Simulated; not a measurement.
# CH₇GaInN: one molecule under many settings, part 2 of 2

Gaussian basis; the settings change from run to run. Earlier steps stand in the parts before.

## 6. LC-wPBE/def2-TZVPP

This run has relativity set to none, the search for lower states set to full.

in.yaml reads:

```yaml
crystal:
  periodic: [false, false, false]
  atoms:
    - {symbol: C, position_ang: [-0.873544, 1.525874, -0.095270]}
    - {symbol: N, position_ang: [0.124226, 1.075371, 0.841092]}
    - {symbol: Ga, position_ang: [0.998854, -0.524533, 0.889174]}
    - {symbol: In, position_ang: [0.415580, -2.284525, -0.952707]}
    - {symbol: H, position_ang: [-0.558497, 2.418347, -0.650559]}
    - {symbol: H, position_ang: [-1.831452, 1.756264, 0.387842]}
    - {symbol: H, position_ang: [-1.070409, 0.743716, -0.835129]}
    - {symbol: H, position_ang: [0.339368, 1.763637, 1.546391]}
    - {symbol: H, position_ang: [2.024361, -0.630169, 2.080011]}
    - {symbol: H, position_ang: [1.266869, -2.373518, -2.462817]}
    - {symbol: H, position_ang: [-0.835346, -3.470474, -0.748039]}
basis:
  gaussian: {orbitals: def2-TZVPP}
hamiltonian: {xc: {name: LC-wPBE}, pseudopotentials: {relativity: none}}
scf: {lower_state_search: full}
output: {forces: true}
```

Started as:

```sh
$ dft run in.yaml --threads 4 --pin off --events-out ev --progress --plain --max-ram 10444MiB
```

Output (excerpt; [...] marks lines left out):

```text
Functional definition: LC-wPBE
  name "LC-wPBE"
  cite "Vydrov & Scuseria, J. Chem. Phys. 125, 234109 (2006) doi:10.1063/1.2409292"
  cite "Heyd & Scuseria, J. Chem. Phys. 120, 7274 (2004) doi:10.1063/1.1668634"
  cite "Ernzerhof & Perdew, J. Chem. Phys. 109, 3313 (1998) doi:10.1063/1.476928"
  cite "Perdew, Burke & Ernzerhof, Phys. Rev. Lett. 77, 3865 (1996) doi:10.1103/PhysRevLett.77.3865"
  parent pbe
[...]
1504 factors; their error is unknown
510 factors; integrals over basis functions are off by at most 2.4e-5 eV
[...]
mean field -60186.44218259 eV, -2211.8109543743 hartree, gradient 9.2e-6 eV, S^2 0.000000; 0 other end points of the search recorded, 0 dependent functions left out
[...]
reference -60186.44218260 eV, -2211.8109543746 hartree; 36, 36 occupied and 222, 222 virtual orbitals, 1504 factors
Total energy: -60186.44218260 eV, -2211.8109543746 hartree
[...]
Atom 1 at     0.124226     1.075371     0.841092 Å, force     0.194958    -0.184822     0.120154 eV/Å
Atom 2 at     0.998854    -0.524533     0.889174 Å, force    -0.068173     0.120877    -0.005199 eV/Å
Atom 3 at     0.415580    -2.284525    -0.952707 Å, force     0.023707    -0.048461    -0.001578 eV/Å
Atom 4 at    -0.558497     2.418347    -0.650559 Å, force    -0.017704    -0.083928     0.051270 eV/Å
Atom 5 at    -1.831452     1.756264     0.387842 Å, force     0.088276    -0.028147    -0.036121 eV/Å
Atom 6 at    -1.070409     0.743716    -0.835129 Å, force     0.004855     0.066744     0.047726 eV/Å
Atom 7 at     0.339368     1.763637     1.546391 Å, force    -0.014982    -0.067858    -0.062759 eV/Å
Atom 8 at     2.024361    -0.630169     2.080011 Å, force    -0.159031    -0.002230    -0.196841 eV/Å
Atom 9 at     1.266869    -2.373518    -2.462817 Å, force    -0.114278     0.024624     0.203743 eV/Å
Atom 10 at    -0.835346    -3.470474    -0.748039 Å, force     0.162133     0.168891    -0.021748 eV/Å
Dipole moment:    -0.060349     0.225227     0.069893 e Å
```

It took 5 s on 4 threads of Arm Neoverse V1, shared host; peak memory 0.56 GiB.

Largest force 0.294 eV/Å, dipole 1.17 D.

## 7. B3LYP/def2-TZVPD

Set apart from the defaults: D4 dispersion, high accuracy.

in.yaml: that of step 6 with these lines changed.

```diff
@@ -15,5 +15,5 @@
 basis:
-  gaussian: {orbitals: def2-TZVPP}
-hamiltonian: {xc: {name: LC-wPBE}, pseudopotentials: {relativity: none}}
-scf: {lower_state_search: full}
+  gaussian: {orbitals: def2-TZVPD}
+hamiltonian: {xc: {name: B3LYP}, dispersion: d4}
+accuracy: high
 output: {forces: true}
```

Launched as before.

Output (excerpt; [...] marks lines left out):

```text
Functional definition: B3LYP
  name "B3LYP"
  cite "Stephens, Devlin, Chabalowski & Frisch, J. Phys. Chem. 98, 11623 (1994) doi:10.1021/j100096a001"
  cite "Becke, Phys. Rev. A 38, 3098 (1988) doi:10.1103/PhysRevA.38.3098"
  cite "Lee, Yang & Parr, Phys. Rev. B 37, 785 (1988) doi:10.1103/PhysRevB.37.785"
  cite "Vosko, Wilk & Nusair, Can. J. Phys. 58, 1200 (1980) doi:10.1139/p80-159"
[...]
4304 factors; integrals over basis functions are off by at most 4.7e-9 eV
[...]
mean field -60197.38058647 eV, -2212.2129333028 hartree, gradient 4.7e-8 eV, S^2 0.000000; 0 other end points of the search recorded, 0 dependent functions left out
[...]
reference -60197.38063926 eV, -2212.2129352426 hartree; 36, 36 occupied and 211, 211 virtual orbitals, 4304 factors
Total energy: -60197.75229362 eV, -2212.2265932887 hartree
Atom 0 at    -0.873544     1.525874    -0.095270 Å, force    -0.216310     0.084433    -0.209320 eV/Å
Atom 1 at     0.124226     1.075371     0.841092 Å, force     0.058734     0.099772     0.135556 eV/Å
Atom 2 at     0.998854    -0.524533     0.889174 Å, force     0.141944    -0.174506     0.062955 eV/Å
Atom 3 at     0.415580    -2.284525    -0.952707 Å, force    -0.004517     0.009248     0.000618 eV/Å
Atom 4 at    -0.558497     2.418347    -0.650559 Å, force    -0.013936    -0.019996     0.014896 eV/Å
Atom 5 at    -1.831452     1.756264     0.387842 Å, force     0.023225    -0.000011    -0.016296 eV/Å
Atom 6 at    -1.070409     0.743716    -0.835129 Å, force    -0.002997     0.030979     0.015169 eV/Å
Atom 7 at     0.339368     1.763637     1.546391 Å, force     0.018678     0.035170     0.044563 eV/Å
Atom 8 at     2.024361    -0.630169     2.080011 Å, force     0.015884     0.007310     0.024000 eV/Å
Atom 9 at     1.266869    -2.373518    -2.462817 Å, force     0.037483    -0.011266    -0.075088 eV/Å
Atom 10 at    -0.835346    -3.470474    -0.748039 Å, force    -0.058188    -0.061133     0.002946 eV/Å
Dipole moment:    -0.068431     0.244772     0.072494 e Å
```

Run time: 26 s. Hardware: 4 threads of Arm Neoverse V1, shared host; peak memory 2 GiB.

Largest force 0.313 eV/Å, dipole 1.27 D.

## 8. B97M-V/ANO-RCC-VTZP

Set apart from the defaults: finite nuclei.

in.yaml: that of step 7 with these lines changed.

```diff
@@ -15,5 +15,3 @@
 basis:
-  gaussian: {orbitals: def2-TZVPD}
-hamiltonian: {xc: {name: B3LYP}, dispersion: d4}
-accuracy: high
-output: {forces: true}
+  gaussian: {orbitals: ANO-RCC-VTZP, nuclear_model: gaussian}
+hamiltonian: {xc: {name: B97M-V}}
```

Launched as before.

Output (excerpt; [...] marks lines left out):

```text
Functional definition: B97M-V
  name "B97M-V"
  cite "Mardirossian & Head-Gordon, J. Chem. Phys. 142, 074111 (2015) doi:10.1063/1.4907719"
  cite "Becke, J. Chem. Phys. 107, 8554 (1997) doi:10.1063/1.475007"
  cite "Vydrov & Van Voorhis, J. Chem. Phys. 133, 244103 (2010) doi:10.1063/1.3521275"
  # Of w^i u^j: cxij and so on, Table III.
[...]
  gx(w, u) = cx00 + cx01*u + cx02*u^2 + (cx10 + cx11*u)*w
  gss(w, u) = css00 + css02*u^2 + css10*w + (css32*w^3 + css42*w^4)*u^2
  gos(w, u) = cos00 + cos01*u + cos03*u^3 + cos10*w + cos32*w^3*u^2
[...]
      + integral(e_c_pw_mod_opposite_spin*gos(b97_w_opposite, b97_u_opposite)) + vv10(b, c)
1919 factors; their error is unknown
[...]
mean field -215521.22034739 eV, -7920.2587622366 hartree, gradient 4.3e-5 eV, S^2 0.000000; 0 other end points of the search recorded, 0 dependent functions left out
reference -215521.22048271 eV, -7920.2587672096 hartree; 50, 50 occupied and 219, 219 virtual orbitals, 1919 factors
Total energy: -215521.22048271 eV, -7920.2587672096 hartree
Relativity: scalar
```

Run time: 33 s. Hardware: 4 threads of Arm Neoverse V1, shared host; peak memory 0.76 GiB.

## 9. PBEsol/def2-mTZVP

This run has coordinates scaled by 1.12, a point charge of -1.00 e beside it, D3(BJ) dispersion, the search for lower states set to off.

in.yaml reads:

```yaml
crystal:
  periodic: [false, false, false]
  atoms:
    - {symbol: C, position_ang: [-0.978370, 1.708979, -0.106703]}
    - {symbol: N, position_ang: [0.139133, 1.204415, 0.942023]}
    - {symbol: Ga, position_ang: [1.118717, -0.587477, 0.995875]}
    - {symbol: In, position_ang: [0.465449, -2.558668, -1.067032]}
    - {symbol: H, position_ang: [-0.625517, 2.708548, -0.728626]}
    - {symbol: H, position_ang: [-2.051226, 1.967015, 0.434383]}
    - {symbol: H, position_ang: [-1.198859, 0.832962, -0.935344]}
    - {symbol: H, position_ang: [0.380092, 1.975273, 1.731958]}
    - {symbol: H, position_ang: [2.267284, -0.705789, 2.329612]}
    - {symbol: H, position_ang: [1.418893, -2.658340, -2.758355]}
    - {symbol: H, position_ang: [-0.935587, -3.886931, -0.837803]}
basis:
  gaussian: {orbitals: def2-mTZVP, point_charges: [{charge: -1.00, position_ang: [6.352, -0.904, 0.505]}]}
hamiltonian: {xc: {name: PBEsol}, dispersion: d3bj}
scf: {lower_state_search: off}
```

Same command.

Output (excerpt; [...] marks lines left out):

```text
Functional definition: PBEsol
  name "PBEsol"
  cite "Perdew et al., Phys. Rev. Lett. 100, 136406 (2008) doi:10.1103/PhysRevLett.100.136406"
  cite "Perdew, Burke & Ernzerhof, Phys. Rev. Lett. 77, 3865 (1996) doi:10.1103/PhysRevLett.77.3865"
  parent pbesol
[...]
1369 factors; their error is unknown
[...]
mean field -60123.55118477 eV, -2209.4997528337 hartree, gradient 5.2e-6 eV, S^2 0.000000; 0 other end points of the search recorded, 0 dependent functions left out
reference -60123.55125287 eV, -2209.4997553363 hartree; 36, 36 occupied and 95, 95 virtual orbitals, 1369 factors
Total energy: -60123.64435490 eV, -2209.5031767728 hartree
Checks for a lower state left out: stability, starts, cluster_reference, orbital_swaps, neighbouring_geometries, increment
```

It took 0.8 s on 4 threads of Arm Neoverse V1, shared host.

## 10. RPBE/def2-SVPD

This run has density fitting with def2-universal-jkfit, the search for lower states set to full.

in.yaml reads:

```yaml
crystal:
  periodic: [false, false, false]
  atoms:
    - {symbol: C, position_ang: [-0.873544, 1.525874, -0.095270]}
    - {symbol: N, position_ang: [0.124226, 1.075371, 0.841092]}
    - {symbol: Ga, position_ang: [0.998854, -0.524533, 0.889174]}
    - {symbol: In, position_ang: [0.415580, -2.284525, -0.952707]}
    - {symbol: H, position_ang: [-0.558497, 2.418347, -0.650559]}
    - {symbol: H, position_ang: [-1.831452, 1.756264, 0.387842]}
    - {symbol: H, position_ang: [-1.070409, 0.743716, -0.835129]}
    - {symbol: H, position_ang: [0.339368, 1.763637, 1.546391]}
    - {symbol: H, position_ang: [2.024361, -0.630169, 2.080011]}
    - {symbol: H, position_ang: [1.266869, -2.373518, -2.462817]}
    - {symbol: H, position_ang: [-0.835346, -3.470474, -0.748039]}
basis:
  gaussian: {orbitals: def2-SVPD, fitting: {mean_field: def2-universal-jkfit}}
hamiltonian: {xc: {name: RPBE}}
scf: {lower_state_search: full}
```

Same command.

Output:

```text
Functional definition: RPBE
  name "RPBE"
  cite "Hammer, Hansen & Nørskov, Phys. Rev. B 59, 7413 (1999) doi:10.1103/PhysRevB.59.7413"
  cite "Perdew, Burke & Ernzerhof, Phys. Rev. Lett. 77, 3865 (1996) doi:10.1103/PhysRevLett.77.3865"
  parameter kappa = 0.804
  parameter beta = 0.06672455060314922
  exchange = rpbe_x(kappa = kappa, mu = beta*pi^2/3)
  correlation = pbe_c(beta = beta)
762 factors; integrals over basis functions are off by at most 3.9e-1 eV
mean field evaluation 1: about -60172.6412 eV, gradient 7.1e1 eV
mean field evaluation 2: about -60172.6386 eV, gradient 7.1e1 eV
mean field evaluation 4: about -60181.2367 eV, gradient 2.9e1 eV
mean field evaluation 8: about -60183.9099 eV, gradient 2.6e-1 eV
mean field evaluation 16: about -60183.9103 eV, gradient 1.0e-4 eV
mean field evaluation 32: about -60162.0612 eV, gradient 5.2e1 eV
mean field -60183.91028413 eV, -2211.7179088222 hartree, gradient 2.0e-5 eV, S^2 0.000000; 0 other end points of the search recorded, 0 dependent functions left out
reference -60183.91034807 eV, -2211.7179111719 hartree; 36, 36 occupied and 130, 130 virtual orbitals, 762 factors
Total energy: -60183.91034807 eV, -2211.7179111719 hartree
```

It took 2.3 s on 4 threads of Arm Neoverse V1, shared host.

## 11. The runs in one table

```tsv
level	charge	multiplicity	geometry	functions	energy (eV)	time
LC-wPBE/def2-TZVP	0	1	relaxed	202	-60186.395	2.6 s
BHLYP/x2c-TZVPPall	1	2	relaxed	268	-215555.564	75 s
B3LYP/ANO-RCC-VTZP	1	2	relaxed	269	-215562.450	83 s
BHLYP/def2-TZVPD	0	1	shaken	247	-60189.233	26 s
LC-wPBE/def2-TZVPP	0	1	relaxed	258	-60186.442	5 s
B3LYP/def2-TZVPD	0	1	relaxed	247	-60197.752	26 s
B97M-V/ANO-RCC-VTZP	0	1	relaxed	269	-215521.220	33 s
PBEsol/def2-mTZVP	0	1	scaled, point charge	131	-60123.644	0.8 s
RPBE/def2-SVPD	0	1	relaxed	166	-60183.910	2.3 s
```

## 12. What came out

What follows sums up all 2 parts.

| quantity | value |
| --- | --- |
| runs | 9 |
| quickest | PBEsol/def2-mTZVP, 0.8 s |
| slowest | B3LYP/ANO-RCC-VTZP, 83 s |
| spread of total energies, same state and geometry | 155337.3 eV |
| dipole, same state and geometry | 1.17 to 1.27 D |

**Reading.** Run time spans a factor of 104, from PBEsol/def2-mTZVP to B3LYP/ANO-RCC-VTZP. The jobs differ in tasks and options as well as level. The totals spread over 155337 eV; they can't be compared across methods or bases. Some of these runs are scalar-relativistic and others not, which shifts the totals of all-electron atoms past neon by several eV an atom and more; core potentials, where a basis has them, take the core out of the total altogether. At the PBE0-D4/def2-TZVP geometry and in the same state, the sound runs without point charges leave forces up to 0.31 eV/Å (B3LYP/def2-TZVPD), against 3.9 eV/Å where the atoms were moved. At that geometry and state the dipole changes by 9 % between the lowest and highest value.
